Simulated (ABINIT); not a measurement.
A calculation with ABINIT 10.8.3 (patched build) of HfMoC2 (ASE script, structure typed inline):

run.py

```python
import json, os
import numpy as np
from ase.units import GPa
from ase.calculators.abinit import Abinit, AbinitProfile
from ase import Atoms

atoms = Atoms(['Hf', 'Mo', 'C', 'C'],
              cell=[[3.191423, 0.0, 0.0], [0.0, 3.191423, 0.0], [0.0, 0.0, 4.485164]],
              scaled_positions=[[0.0, 0.0, 0.0], [0.5, 0.5, 0.5], [0.5, 0.5, 0.0], [0.0, 0.0, 0.5]],
              pbc=True)

profile = AbinitProfile(command='abinit', pp_paths=[os.path.abspath('pseudos')])
params = dict(
    pps='pawxml', xc='PBE',
    ecut=517.0163,
    pawecutdg=1034.0327,
    pawxcdev=0,
    kptopt=1,
    ngkpt=[8, 8, 6],
    nshiftk=1,
    shiftk=[0.0, 0.0, 0.0],
    ixc=11,
    nband=21,
    occopt=3,
    tsmear=0.05,
    nstep=100,
    tolvrs=1e-09,
    prtwf=0,
    prtden=0,
)

atoms.calc = Abinit(profile=profile, directory='run', **params)
energy = atoms.get_potential_energy()
forces = atoms.get_forces()
stress = atoms.get_stress()
print(f'energy {energy:.6f} eV')
print('forces (eV/A)')
print(np.round(forces, 5))
print('stress (GPa, Voigt, tension positive)', np.round(stress / GPa, 4))
json.dump(dict(energy=energy, forces=forces.tolist(), stress=stress.tolist(), cell=atoms.cell.tolist(), frac=atoms.get_scaled_positions(wrap=False).tolist()), open('results.json', 'w'))
```

Potentials or basis: JTH PAW PBE v2.0.

The run is started by

```console
$ python run.py
```

The cell comes from a database or a generator and needn't be the stable form of this composition.

Question: Write the same calculation in another form: native input, structure typed inline.

Answer: As run:

File run.abi:

```
# Pseudopotentials
pp_dirpath "./"
pseudos "Hf.GGA_PBE-JTH.xml, Mo.GGA_PBE-JTH.xml, C.GGA_PBE-JTH.xml"

# Structure
acell 3*1.0 Angstrom
rprim
     3.1914230000     0.0000000000     0.0000000000
     0.0000000000     3.1914230000     0.0000000000
     0.0000000000     0.0000000000     4.4851640000
ntypat 3
znucl 72 42 6
natom 4
typat 1 2 3 3
xcart
     0.0000000000     0.0000000000     0.0000000000
     1.5957115000     1.5957115000     2.2425820000
     1.5957115000     1.5957115000     0.0000000000
     0.0000000000     0.0000000000     2.2425820000 Angstrom

# Plane-wave basis
ecut 517.016339 eV
pawecutdg 38.0
pawxcdev 0

# k points
kptopt 1
ngkpt 8 8 6
nshiftk 1
shiftk 0.0 0.0 0.0

# Exchange and correlation
ixc 11

# Bands and occupations
nband 21
occopt 3
tsmear 0.05 eV

# SCF cycle
nstep 100
tolvrs 1.0e-9

# Output
iomode 3
prtwf 0
prteig 0
prtebands 0
prtden 1
prtvha 1
prtvclmb 1
prtpot 1
```

Potentials or basis: JTH PAW PBE v2.0.

The run is started by

```sh
$ abinit run.abi > log 2>&1
```

Both were run:

|  | ASE script, structure typed inline | native input, structure typed inline |
| --- | --- | --- |
| Pressure | -1.2 GPa | -1.2 GPa |
| Band gap on the k mesh | none (metal or under the smearing width) | none (metal or under the smearing width) |
| Valence electrons inside the program's atomic spheres | Hf 9.75; Mo 11.18; C 2.44, 2.41 | Hf 9.75; Mo 11.18; C 2.44, 2.41 |

Keys that steer only the numerical path or the files written may differ.

Timing: two timed runs behind this (PBE single point; inputs of 4 atoms) needed 64 s of wall time each, on one thread of Arm Neoverse V2. The hosts were shared, so the times are rough.
